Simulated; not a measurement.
# YMn4Al8 (I4/mmm): probes of nuclei, edges and cores, part 2 of 2

Aim: for YMn4Al8 (I4/mmm) in the cell below, make these runs: field gradients and densities at the nuclei; the cell as listed in the source, atoms relaxed.

DFT r²SCAN, scalar-relativistic, plane waves, PAW. The steps go on from the part before.

## 3. The cell as listed in the source

Contents of input.yaml:

```yaml
crystal:
  lattice:
    - [-4.4107610904, 4.4107610904, 2.603891278]
    - [4.4107610904, -4.4107610904, 2.603891278]
    - [4.4107610904, 4.4107610904, -2.603891278]
  atoms:
    - { symbol: "Y", position: [0.0, 0.0, 0.0] }
    - { symbol: Mn, position: [0.5, 0.5, 0.5], spin: 3.13 }
    - { symbol: Mn, position: [0.5, 0.0, 0.0], spin: 3.13 }
    - { symbol: Mn, position: [0.0, 0.5, 0.0], spin: 3.13 }
    - { symbol: Mn, position: [0.0, 0.0, 0.5], spin: 3.13 }
    - { symbol: Al, position: [0.0, 0.3418958698, 0.3418958698] }
    - { symbol: Al, position: [0.3418958698, 0.0, 0.3418958698] }
    - { symbol: Al, position: [0.6581041302, 0.0, 0.6581041302] }
    - { symbol: Al, position: [0.0, 0.6581041302, 0.6581041302] }
    - { symbol: Al, position: [0.5, 0.2743389181, 0.7743389181] }
    - { symbol: Al, position: [0.2743389181, 0.5, 0.7743389181] }
    - { symbol: Al, position: [0.7256610819, 0.5, 0.2256610819] }
    - { symbol: Al, position: [0.5, 0.7256610819, 0.2256610819] }
basis:
  ecutwfc: 500
  ecutrho_ratio: 4
kpoints:
  mp_grid: { grid: [8, 8, 8] }
hamiltonian:
  xc: r2scan
scf:
  occupations: { method: gaussian, width: 0.05 }
output:
  forces: true
  stress: true
  eigenvalues: true
  populations: true
  efg:
    contact_densities: true
    quadrupole_moments_barn: { Al: 0.1466, Mn: 0.33 }
magnetization:
  spin_polarized: true
relax:
  f_tol: 0.01
  max_steps: 40
```

Run with:

```sh
$ dft run input.yaml --threads 8 --pin off --max-ram 22528MiB --backend cpu --events-out ev --progress --plain --runs-dir out
```

What it wrote:

```text
Warning: output.stress: scf.convergence.dr2_threshold = 1e-7 eV (the SCF's general default) is looser than the 1.3e-9 eV advised for a printed stress (1e-10 eV for each atom of the cell: 13). What an SCF threshold leaves in a stress goes as its square root, and in the free energy as the threshold itself, and one threshold admits the most on a small cell: of the crystals measured, under no hybrid functional and no lock of the moments, on runs that ended without the residual-converged pass, on stresses that held no estimate of that error, the worst erred by over 100 MPa in a component at 1e-7 eV an atom and by under 5 at 1e-10. Every solve of this run answers to scf.convergence.dr2_threshold, and the tensor of one is reported: a single SCF on the reported geometry and on this run's grids (its basis.xc_grid and basis.ecutrho_ratio typed), with scf.convergence.dr2_threshold at 1.3e-9 eV or tighter, prints it and tightens no other solve. Else set scf.convergence.dr2_threshold to 1.3e-9 eV or tighter. The threshold is an SCF's pass mark: one that does not reach it within its budget of iterations ends unconverged, or closes short of it on a stop that the run arms, and scf.convergence.dr2_threshold's page says what that costs each kind of run
Warning: RAYON_NUM_THREADS=8 ignored (pool sized by the plan → 8); use --threads N
Y: output.efg is read without spin–orbit coupling, which moves field gradients at and beside such atoms by some per cent and up to a factor of two; PAW files take it under magnetization.noncollinear and magnetization.spin_orbit
Engine: dft, x86_64-unknown-linux-gnu
Pseudopotentials: kind: paw
Pseudopotential: Y, paw, valence charge 11, recommended cutoff 500 eV (meta_gga), Y.paw
Pseudopotential: Mn, paw, valence charge 15, recommended cutoff 500 eV (meta_gga), Mn.paw
Pseudopotential: Al, paw, valence charge 3, recommended cutoff 500 eV (meta_gga), Al.paw
Functional definition: r2SCAN
  parameter k0 = 0.174
  parameter k1 = 0.065
  parameter a1 = 4.9479
  exchange = r2scan_x(k0 = k0, k1 = k1, a1 = a1)
  correlation = r2scan_c
Crystal: 13 atoms, lattice volume = 202.633 Å³
Basis set: ecut = 500 eV, 5165 PW (Γ), exchange–correlation on 200×200×200 points (64 copies of the dense FFT grid, shifted against one another)
Bands: 67, of which v1, the nominal top of the filled ones, is band 48 counted from 1 (47 counted from 0)
Symmetry: 16 space group operations
Space group: I4/mmm (ITA 139), of the structure as read, at distance tolerance 5.9e-5 Å
Magnetic group: BNS 139.531 (UNI 1191), of the structure as read, at distance tolerance 5.9e-5 Å
k-points: 59 of 512
Non-local potential: Y, projectors of the file, l = 0: 3, l = 1: 2, l = 2: 2, l = 3: 1
Non-local potential: Mn, projectors of the file, l = 0: 3, l = 1: 2, l = 2: 3, l = 3: 1
Non-local potential: Al, projectors of the file, l = 0: 2, l = 1: 2, l = 2: 1
PAW form: soft (Blöchl's): semilocal exchange-correlation on the pseudo side does not see the compensation charge
PAW frozen core: Y, regenerated for the run's functional (the file was generated under x = pbe(κ = 0.804, μ = 0.2195149727645171), c = pbe(β = 0.06672455060314922))
PAW frozen core: Mn, regenerated for the run's functional (the file was generated under x = pbe(κ = 0.804, μ = 0.2195149727645171), c = pbe(β = 0.06672455060314922))
PAW frozen core: Al, regenerated for the run's functional (the file was generated under x = pbe(κ = 0.804, μ = 0.2195149727645171), c = pbe(β = 0.06672455060314922))
PAW one-centre angular grid: Y, 590 points (default); XC on 160 Gauss nodes
PAW one-centre angular grid: Mn, 590 points (default); XC on 160 Gauss nodes
PAW one-centre angular grid: Al, 302 points (default); XC on 160 Gauss nodes
Initial density: superposition of atomic densities (chi_scale 0.1, normalization cell)
Starting moments: Σ|m| = 12.52 μB on 4 of 13 sites
Initial wavefunctions: pseudopotential atomic-orbital guess
Functional: x = r2scan, c = r2scan; τ floored in thin density (d = 2e-4 eV/Å³)
SCF iter   1: F=—  HF=-23801.367992 eV  |F-HF|=—  |Δ(HF+E_count)|=         —  Δρ=2.31e-2 (↑2.02e-2 ↓2.31e-2)  dr2=4.11e0  dr2_τ=3.85e-2  dr2_m=1.33e-1  M=11.076 μB ∫|m|=13.005 μB  β_m=1.00  ethr=3.10e-3  ⟨swp⟩=6.7  Hψ=32989  notcnv=0  defer=54
Mixer restart at iter 1: flushing history
preconditioner: auto → Kerker (q_TF=auto, 2.405 Å⁻¹)  [metal: Δε(μ)=0.004 eV  Ē_g=6.536 eV  σ=0.050 eV  W_gap=0.04  n_scr=44 (ndim 8)  ℏωp=19.3 eV  f_vac=0.000  D(μ)=6.38/eV (n_scr^D=44)]
spin=Collinear: Kerker preconditioning applied to the charge; magnetization (m = ρ↑ − ρ↓) channel mixes plain (no charge-response kernel on spin).
SCF iter   2: F=—  HF=-23801.833944 eV  |F-HF|=—  |Δ(HF+E_count)|=   4.66e-1  Δρ=1.46e-2 (↑1.44e-2 ↓1.46e-2)  dr2=3.47e0  dr2_τ=4.07e-3  dr2_m=5.18e-2  M=10.879 μB ∫|m|=13.596 μB  β_m=1.00  ethr=3.10e-3  ⟨swp⟩=2.4  Hψ=13484  notcnv=0  defer=1080  κ⁻¹=1.0e0(r=1)
SCF iter   3: F=—  HF=-23802.526261 eV  |F-HF|=—  |Δ(HF+E_count)|=   6.92e-1  Δρ=1.27e-2 (↑1.26e-2 ↓1.27e-2)  dr2=3.21e0  dr2_τ=1.93e-3  dr2_m=8.17e-3  M=10.813 μB ∫|m|=13.685 μB  β_m=1.00  ethr=3.10e-3  ⟨swp⟩=2.0  Hψ=9061  notcnv=0  defer=1082  κ⁻¹=2.7e-2(r=2)
SCF iter   4: F=—  HF=-23803.976471 eV  |F-HF|=—  |Δ(HF+E_count)|=    1.45e0  Δρ=6.87e-3 (↑6.84e-3 ↓6.87e-3)  dr2=1.17e0  dr2_τ=1.41e-3  dr2_m=9.22e-4  M=10.603 μB ∫|m|=13.601 μB  β_m=1.00  ethr=3.10e-3  ⟨swp⟩=2.9  Hψ=11811  notcnv=0  defer=1077  κ⁻¹=1.7e-2(r=3)
SCF iter   5: F=—  HF=-23802.734838 eV  |F-HF|=—  |Δ(HF+E_count)|=    1.24e0  Δρ=5.75e-3 (↑5.02e-3 ↓5.75e-3)  dr2=8.94e-2  dr2_τ=3.18e-3  dr2_m=1.75e-3  M=10.418 μB ∫|m|=13.496 μB  β_m=1.00  ethr=1.23e-3  ⟨swp⟩=3.2  Hψ=14567  notcnv=0  defer=1061  κ⁻¹=3.9e-3(r=4)
SCF iter   6: F=—  HF=-23803.621001 eV  |F-HF|=—  |Δ(HF+E_count)|=         —  Δρ=1.92e-3 (↑1.92e-3 ↓1.53e-3)  dr2=2.05e-2  dr2_τ=1.40e-4  dr2_m=1.77e-4  M=10.565 μB ∫|m|=13.602 μB  β_m=1.00  ethr=9.41e-5  ⟨swp⟩=3.0  Hψ=15762  notcnv=0  defer=1057
Mixer restart at iter 6: flushing history
SCF iter   7: F=—  HF=-23803.677774 eV  |F-HF|=—  |Δ(HF+E_count)|=   5.68e-2  Δρ=1.97e-3 (↑1.40e-3 ↓1.97e-3)  dr2=2.53e-2  dr2_τ=1.55e-4  dr2_m=1.85e-4  M=10.580 μB ∫|m|=13.635 μB  β_m=1.00  ethr=2.15e-5  ⟨swp⟩=1.9  Hψ=9492  notcnv=0  defer=1064  κ⁻¹=1.0e0(r=1)
SCF iter   8: F=—  HF=-23803.629312 eV  |F-HF|=—  |Δ(HF+E_count)|=   4.85e-2  Δρ=2.23e-3 (↑1.76e-3 ↓2.23e-3)  dr2=2.98e-2  dr2_τ=2.21e-4  dr2_m=1.49e-4  M=10.567 μB ∫|m|=13.598 μB  β_m=1.00  ethr=2.15e-5  ⟨swp⟩=2.0  Hψ=10053  notcnv=0  defer=1055  κ⁻¹=3.0e-1(r=2)
[... 9 lines left out ...]
SCF 1 converged in 17 iterations: F = -23803.749087 eV  dr2 = 1.37e-7
relax step   1: F+E_penalty+E_count = -23803.74908690 eV  Δ(F+E_penalty+E_count) = +0.000e0 eV  max|allowed force component| = 4.542e-3 eV/Å  Δτ_max = 0.0000 Å  (17 SCF iters, dr2 threshold 2.50e-6 eV, accepted)
Initial density: handed on by an earlier stage of this run
Starting moments: Σ|m| = 12.52 μB on 4 of 13 sites; this step starts from the density that it was given
Initial wavefunctions: those handed on with the density
[... 1 line left out ...]
SCF iter   1: F=—  HF=-23803.749087 eV  |F-HF|=—  |Δ(HF+E_count)|=         —  Δρ=2.42e-6 (↑2.42e-6 ↓2.10e-6)  dr2=2.05e-8  dr2_τ=2.63e-10  dr2_m=6.36e-10  M=10.619 μB ∫|m|=13.750 μB  β_m=1.00  ethr=1.64e-11  ⟨swp⟩=2.0  Hψ=22477  notcnv=0
preconditioner: auto → Kerker (q_TF=auto, 1.967 Å⁻¹)  [metal: Δε(μ)=0.005 eV  Ē_g=6.295 eV  σ=0.050 eV  W_gap=0.05  n_scr=16 (ndim 8)  ℏωp=19.3 eV  f_vac=0.000  D(μ)=5.09/eV (n_scr^D=36)]
spin=Collinear: Kerker preconditioning applied to the charge; magnetization (m = ρ↑ − ρ↓) channel mixes plain (no charge-response kernel on spin).
SCF iter   2: F=—  HF=-23803.749087 eV  |F-HF|=—  |Δ(HF+E_count)|=   1.74e-9  Δρ=1.33e-6 (↑1.05e-6 ↓1.33e-6)  dr2=8.21e-9  dr2_τ=1.69e-10  dr2_m=1.51e-10  M=10.619 μB ∫|m|=13.750 μB  β_m=1.00  ethr=1.64e-11  ⟨swp⟩=2.0  Hψ=11176  notcnv=0  κ⁻¹=1.0e0(r=1)
SCF iter   3: F=—  HF=-23803.749087 eV  |F-HF|=—  |Δ(HF+E_count)|=   2.05e-8  Δρ=1.72e-6 (↑1.72e-6 ↓1.16e-6)  dr2=1.05e-8  dr2_τ=5.79e-11  dr2_m=2.56e-10  M=10.619 μB ∫|m|=13.750 μB  β_m=1.00  ethr=8.64e-12  ⟨swp⟩=2.0  Hψ=13521  notcnv=0  κ⁻¹=2.3e-1(r=2)
SCF iter   4: F=—  HF=-23803.749087 eV  |F-HF|=—  |Δ(HF+E_count)|=   1.94e-8  Δρ=1.88e-6 (↑1.88e-6 ↓1.39e-6)  dr2=2.00e-8  dr2_τ=4.36e-11  dr2_m=1.77e-10  M=10.619 μB ∫|m|=13.750 μB  β_m=1.00  ethr=8.64e-12  ⟨swp⟩=2.0  Hψ=13514  notcnv=0  κ⁻¹=2.0e-2(r=3)
SCF iter   5: F=—  HF=-23803.749087 eV  |F-HF|=—  |Δ(HF+E_count)|=   1.66e-9  Δρ=1.72e-6 (↑1.72e-6 ↓1.29e-6)  dr2=1.77e-8  dr2_τ=3.51e-11  dr2_m=1.39e-10  M=10.619 μB ∫|m|=13.750 μB  β_m=1.00  ethr=8.64e-12  ⟨swp⟩=1.0  Hψ=7906  notcnv=0  κ⁻¹=8.6e-4(r=4)
SCF iter   6: F=—  HF=-23803.749087 eV  |F-HF|=—  |Δ(HF+E_count)|=   2.73e-8  Δρ=3.39e-6 (↑2.94e-6 ↓3.39e-6)  dr2=1.14e-7  dr2_τ=1.97e-10  dr2_m=2.70e-10  M=10.619 μB ∫|m|=13.750 μB  β_m=1.00  ethr=8.64e-12  ⟨swp⟩=2.1  Hψ=11228  notcnv=0  κ⁻¹=3.8e-5(r=5)
SCF iter   7: F=-23803.749087 eV  HF=-23803.749087 eV  |F-HF|=4.22e-10  |Δ(HF+E_count)|=   1.09e-8  Δρ=2.20e-7 (↑2.20e-7 ↓1.78e-7)  dr2=3.89e-10  dr2_τ=1.76e-12  dr2_m=3.48e-12  M=10.619 μB ∫|m|=13.750 μB  ethr=8.64e-12  ⟨swp⟩=1.7  Hψ=21150  notcnv=0
SCF 2 converged in 7 iterations: F = -23803.749087 eV  dr2 = 3.89e-10
relax step   2: F+E_penalty+E_count = -23803.74908699 eV  Δ(F+E_penalty+E_count) = -8.240e-8 eV  max|allowed force component| = 4.538e-3 eV/Å  Δτ_max = 0.0000 Å  (7 SCF iters, accepted)
iter 1 solved again at ethr=1.00e-12 eV; its pass at ethr=3.10e-3 eV (dr2=2.13e-10 eV) is discarded
SCF iter   1: F=—  HF=-23803.749087 eV  |F-HF|=—  |Δ(HF+E_count)|=         —  Δρ=2.51e-7 (↑2.51e-7 ↓1.39e-7)  dr2=3.07e-10  dr2_τ=2.10e-12  dr2_m=9.16e-12  M=10.619 μB ∫|m|=13.750 μB  β_m=1.00  ethr=1.00e-12  ⟨swp⟩=2.1  Hψ=27702  notcnv=0
spin=Collinear: Kerker preconditioning applied to the charge; magnetization (m = ρ↑ − ρ↓) channel mixes plain (no charge-response kernel on spin).
SCF iter   2: F=-23803.749087 eV  HF=-23803.749087 eV  |F-HF|=5.09e-11  |Δ(HF+E_count)|=  1.16e-10  Δρ=1.79e-7 (↑1.79e-7 ↓7.65e-8)  dr2=1.02e-10  dr2_τ=5.17e-13  dr2_m=6.69e-12  M=10.619 μB ∫|m|=13.750 μB  ethr=1.00e-12  ⟨swp⟩=1.1  Hψ=18505  notcnv=0
SCF 3 converged in 2 iterations: F = -23803.749087 eV  dr2 = 1.02e-10
an SCF from ferrimagnetic starting moments (0.00, 3.13, -3.13, 3.13, 3.13, 0.00, 0.00, 0.00, 0.00, 0.00, 0.00, 0.00, 0.00 Bohr magnetons, atom by atom) was not made, so that it is not known whether that order lies lower: the deck asks for what bars it, or types moments that do (magnetization.spin_polarized, in the input reference, names some of the keys), or the run goes by scf.lower_state_search: light, the default, which as a rule tries one only behind a close that has lost an order of both signs, or on which an open d or half-filled 4f shell of a PAW file has lost a moment that was set nearer to Hund's than to what is left; or, under a Hubbard U, one that names an f shell that the input leaves bare beside given moments, or a larger moment for a shell of low spin that is given one. standard, with a start from the atoms, tries one behind each close (in a relaxation, ahead of its steps or at their end). To set out from that order, type those moments (crystal.atoms[].spin; where shells were raised to Hund's moment, beside crystal.symmetry.detect: false) under scf.lower_state_search: light. The bands of the close that named these starting moments, or of the one ahead of a search that led to it (under cold or Methfessel-Paxton smearing those of the Gaussian ahead of it) read a cost of +470.78 meV for the turn to them, carried on from a small turn (+470.78 by the pairs of d shells alone)
SCF converged after 2 iterations
Stability not checked: this state was not tested for a lower state beside it, because the mixer in use, unlike msr1, does not test its closes by its own steps (another_mixer; see scf.mixing.algorithm and scf.lower_state_search)
Magnetization: 10.6191 μB (52.8096 up, 42.1904 down)
Absolute magnetization: 13.7558 μB (∫|ρ↑−ρ↓|, with the PAW one-centre terms)
Spin contamination: 1.1330 ħ² per cell (⟨S²⟩ above its minimum at these occupations)
Per-site moments (μB) at R_I (Å): [(-0.14904768257305884, 1.2441173245729011), (2.841604291795398, 1.0601221585485756), (2.8416042917953974, 1.0601221585485754), (2.841604291795396, 1.0601221585485754), (2.8416042917953983, 1.0601221585485756), (-0.05629258664239218, 1.1080780271960358), (-0.056292586642391854, 1.1080780271960358), (-0.05629258664239211, 1.1080780271960358), (-0.056292586642391756, 1.1080780271960358), (-0.07709830202046804, 1.0601221585485756), (-0.07709830202046813, 1.0601221585485756), (-0.077098302020468, 1.0601221585485754), (-0.07709830202046786, 1.0601221585485754)]
Free energy (F): -23803.749087 eV
Harris-Foulkes:  -23803.749087 eV  (|F-HF|=5.09e-11)
Internal energy: -23803.742720 eV  (E = F + TS)
E sigma→0 (E₀):  -23803.745903 eV
Entropy (-TS):   -0.006367 eV (-0.490 meV/atom)
Fermi energy:    10.834350 eV
--- Per-component energies (eV) ---
  E_band       = -1226.665881
  E_kinetic    = 1719.412565
  E_local      = -11817.085095  (includes V_loc(G=0)·N_el)
  E_nonlocal   = 1105.183018
  E_hartree    = 5084.059206
  E_xc         = -905.863068
  E_vxc        = -1124.610639  (∫ρ·V_xc dr)
  E_paw        = -11873.833919  (= ΣΔE_a)
  E_vpaw       = -1344.171247  (= ΣTr[D̂ρ^β])
  E_aug_tail   = -0.000020  (compensation charges beyond the density's cutoff)
  E_vtau       = 66.486082  (kinetic-family band-sum trace: ∫τ·v_τ [+ j·A + Jᵃ·Aᵃ] dr)
  E_ewald      = -7113.848418
  E_core_change = -1.766990  (= ΣΔE_core)
  E_smearing   = -0.006367  (= −TS)
  E_closure    = 0.000000  (closes the sum)
  Σ components = -23803.749087   (vs F -23803.749087, Δ=0.00e0)
--- Forces (eV/Å), atoms counted from 1 ---
  atom   1  Y      0.00000000     0.00000000     0.00000000
  atom   2  Mn     0.00000000     0.00000000     0.00000000
  atom   3  Mn     0.00000000    -0.00000000     0.00000000
  atom   4  Mn     0.00000000    -0.00000000     0.00000000
  atom   5  Mn     0.00000000     0.00000000     0.00000000
  atom   6  Al    -0.00346211    -0.00000000     0.00000000
  atom   7  Al     0.00000000    -0.00346211     0.00000000
  atom   8  Al     0.00000000     0.00346211     0.00000000
  atom   9  Al     0.00346211    -0.00000000     0.00000000
  atom  10  Al    -0.00453743     0.00000000     0.00000000
  atom  11  Al     0.00000000    -0.00453743     0.00000000
  atom  12  Al     0.00000000     0.00453743     0.00000000
  atom  13  Al     0.00453743     0.00000000     0.00000000
  max |Σ_I F_I| component: 8.67e-19 eV/Å
--- Stress (GPa, compression-positive) ---
       -0.044758      -0.000000       0.000000
       -0.000000      -0.044758      -0.000000
       -0.000000       0.000000       0.089312
  P = ⅓ Tr σ = -0.0001 GPa (-0.001 kbar)
--- PAW observables at the nuclei: V_zz in 10²¹ V/m², potentials from the cell's mean, atoms counted from 1 ---
  atom   1  Y  V_zz =    +5.000771   η = 0.0000   by run symmetry: allowed
            electrostatic potential = -5715.862686 V   contact ρ = 443556.076228 e/Å³   contact ρ_s (e/Å³): all electrons -3.219316, valence -3.142824
  atom   2  Mn V_zz =    -6.158800   η = 0.0939   by run symmetry: allowed   C_q = -49.1433 MHz
            electrostatic potential = -3031.011098 V   contact ρ = 87706.622481 e/Å³   contact ρ_s (e/Å³): all electrons -0.580385, valence +5.711439
  atom   3  Mn V_zz =    -6.158800   η = 0.0939   by run symmetry: allowed   C_q = -49.1433 MHz
            electrostatic potential = -3031.011098 V   contact ρ = 87706.622481 e/Å³   contact ρ_s (e/Å³): all electrons -0.580385, valence +5.711439
  atom   4  Mn V_zz =    -6.158800   η = 0.0939   by run symmetry: allowed   C_q = -49.1433 MHz
            electrostatic potential = -3031.011098 V   contact ρ = 87706.622481 e/Å³   contact ρ_s (e/Å³): all electrons -0.580385, valence +5.711439
  atom   5  Mn V_zz =    -6.158800   η = 0.0939   by run symmetry: allowed   C_q = -49.1433 MHz
            electrostatic potential = -3031.011098 V   contact ρ = 87706.622481 e/Å³   contact ρ_s (e/Å³): all electrons -0.580385, valence +5.711439
  atom   6  Al V_zz =    -2.233981   η = 0.5439   by run symmetry: allowed   C_q = -7.9190 MHz
            electrostatic potential = -1232.121788 V   contact ρ = 10066.899942 e/Å³   contact ρ_s (e/Å³): all electrons -1.098270, valence -1.039355
  atom   7  Al V_zz =    -2.233981   η = 0.5439   by run symmetry: allowed   C_q = -7.9190 MHz
            electrostatic potential = -1232.121788 V   contact ρ = 10066.899942 e/Å³   contact ρ_s (e/Å³): all electrons -1.098270, valence -1.039355
  atom   8  Al V_zz =    -2.233981   η = 0.5439   by run symmetry: allowed   C_q = -7.9190 MHz
            electrostatic potential = -1232.121788 V   contact ρ = 10066.899942 e/Å³   contact ρ_s (e/Å³): all electrons -1.098270, valence -1.039355
  atom   9  Al V_zz =    -2.233981   η = 0.5439   by run symmetry: allowed   C_q = -7.9190 MHz
            electrostatic potential = -1232.121788 V   contact ρ = 10066.899942 e/Å³   contact ρ_s (e/Å³): all electrons -1.098270, valence -1.039355
  atom  10  Al V_zz =    +3.032276   η = 0.7704   by run symmetry: allowed   C_q = +10.7487 MHz
            electrostatic potential = -1232.484606 V   contact ρ = 10066.471344 e/Å³   contact ρ_s (e/Å³): all electrons -1.492522, valence -1.404707
  atom  11  Al V_zz =    +3.032276   η = 0.7704   by run symmetry: allowed   C_q = +10.7487 MHz
            electrostatic potential = -1232.484606 V   contact ρ = 10066.471344 e/Å³   contact ρ_s (e/Å³): all electrons -1.492522, valence -1.404707
  atom  12  Al V_zz =    +3.032276   η = 0.7704   by run symmetry: allowed   C_q = +10.7487 MHz
            electrostatic potential = -1232.484606 V   contact ρ = 10066.471344 e/Å³   contact ρ_s (e/Å³): all electrons -1.492522, valence -1.404707
  atom  13  Al V_zz =    +3.032276   η = 0.7704   by run symmetry: allowed   C_q = +10.7487 MHz
            electrostatic potential = -1232.484606 V   contact ρ = 10066.471344 e/Å³   contact ρ_s (e/Å³): all electrons -1.492522, valence -1.404707
--- Band table (eV; the first three rows and the last of 118) ---
  k-point 0 ↑: bands = ["-73.0399", "-73.0399", "-73.0126", "-73.0126", "-40.6438", "-40.6438", "-40.6273", "-40.6273", "-40.6178", "-40.6176", "-40.6015", "-40.6012", "-40.4124", "-40.4124", "-40.1700", "-40.1700", "-32.8477", "-12.3092", "-12.2006", "-12.2006", "0.2086", "4.0558", "4.0558", "4.0799", "4.5780", "5.3257", "5.6270", "6.5800", "6.7052", "6.7052", "6.8941", "7.1145", "7.2166", "7.3101", "7.5421", "7.5421", "7.8990", "8.0192", "8.1247", "8.3271", "8.3271", "8.6211", "8.6211", "8.8810", "8.8810", "8.9558", "9.1827", "9.3063", "9.3063", "9.3791", "9.3791", "9.3884", "9.3886", "11.0572", "11.7545", "11.7545", "13.7056", "14.3265", "14.3265", "14.7055", "14.7523", "14.7523", "14.8639", "15.1401", "15.2109", "16.0616", "16.3608"]
[... 3 lines left out ...]
--- Relaxed structure (2 steps of the walk, 2 accepted, 0 SCFs on fresh bases) ---
  F+E_penalty+E_count = -23803.74908699 eV   max|allowed force component| = 4.538e-3 eV/Å
  atoms:
    - { symbol: Y, position: [0.0, 0.0, 0.0] }
    - { symbol: Mn, position: [0.5, 0.5, 0.5] }
    - { symbol: Mn, position: [0.5, -2.7755575615628914e-17, 0.0] }
    - { symbol: Mn, position: [-2.7755575615628914e-17, 0.5, 0.0] }
    - { symbol: Mn, position: [2.7755575615628914e-17, 2.7755575615628914e-17, 0.5] }
    - { symbol: Al, position: [0.0, 0.3418958698, 0.3418958698] }
    - { symbol: Al, position: [0.3418958698, 0.0, 0.3418958698] }
    - { symbol: Al, position: [0.6581041302, 0.0, 0.6581041302] }
    - { symbol: Al, position: [0.0, 0.6581041302, 0.6581041302] }
    - { symbol: Al, position: [0.5, 0.27433891809999994, 0.7743389181] }
    - { symbol: Al, position: [0.27433891809999994, 0.5, 0.7743389181] }
    - { symbol: Al, position: [0.7256610819, 0.49999999999999994, 0.22566108190000003] }
    - { symbol: Al, position: [0.49999999999999994, 0.7256610819, 0.22566108190000003] }
--- Löwdin populations: 13 sites ---
  site symbol       q [e]    m [muB]
     0      Y     10.6864    -0.2998
     1     Mn     14.3913     3.0388
     2     Mn     14.3913     3.0388
     3     Mn     14.3913     3.0388
     4     Mn     14.3913     3.0388
     5     Al      3.2174    -0.1323
     6     Al      3.2174    -0.1323
     7     Al      3.2174    -0.1323
     8     Al      3.2174    -0.1323
     9     Al      3.2739    -0.1681
    10     Al      3.2739    -0.1681
    11     Al      3.2739    -0.1681
    12     Al      3.2739    -0.1681
  spilling = 0.008242 (of n_electrons = 95.000000)
```

Run time: 46 s. Hardware: 8 threads of Intel Xeon 6975P-C (Granite Rapids), shared host; peak memory 3.4 GiB.

Relaxation path:

```tsv
step	energy from step 1 (meV/atom)	largest force component (eV/Å)
1	0.0	0.005
2	0.0	0.005
```

Step 1 is the start.

This gives: volume 15.587 Å³/atom, pressure 0.00 GPa, a metal on this mesh, moments in the atoms' spheres Y -0.15; Mn 2.84; Al -0.06, -0.08 μB.

```tsv
site	Vzz (10²¹ V/m²)	η	isotope	CQ (MHz)
Y1	5.001	0.00	-	-
Mn2	-6.159	0.09	55Mn	-49.14
Mn3	-6.159	0.09	55Mn	-49.14
Mn4	-6.159	0.09	55Mn	-49.14
Mn5	-6.159	0.09	55Mn	-49.14
Al6	-2.234	0.54	27Al	-7.92
Al7	-2.234	0.54	27Al	-7.92
Al8	-2.234	0.54	27Al	-7.92
Al9	-2.234	0.54	27Al	-7.92
Al10	3.032	0.77	27Al	10.75
Al11	3.032	0.77	27Al	10.75
Al12	3.032	0.77	27Al	10.75
Al13	3.032	0.77	27Al	10.75
```

## 4. What came out

The summary covers parts 1 to 2.

| quantity | value |
| --- | --- |
| largest field gradient | -6.14 × 10²¹ V/m² at Mn2 |
| largest field gradient (listed cell) | -6.16 × 10²¹ V/m² at Mn2 |
| pressure at the listed cell | 0.0 GPa |

In words: The listed cell is at this level's equilibrium volume within 0.3 GPa.
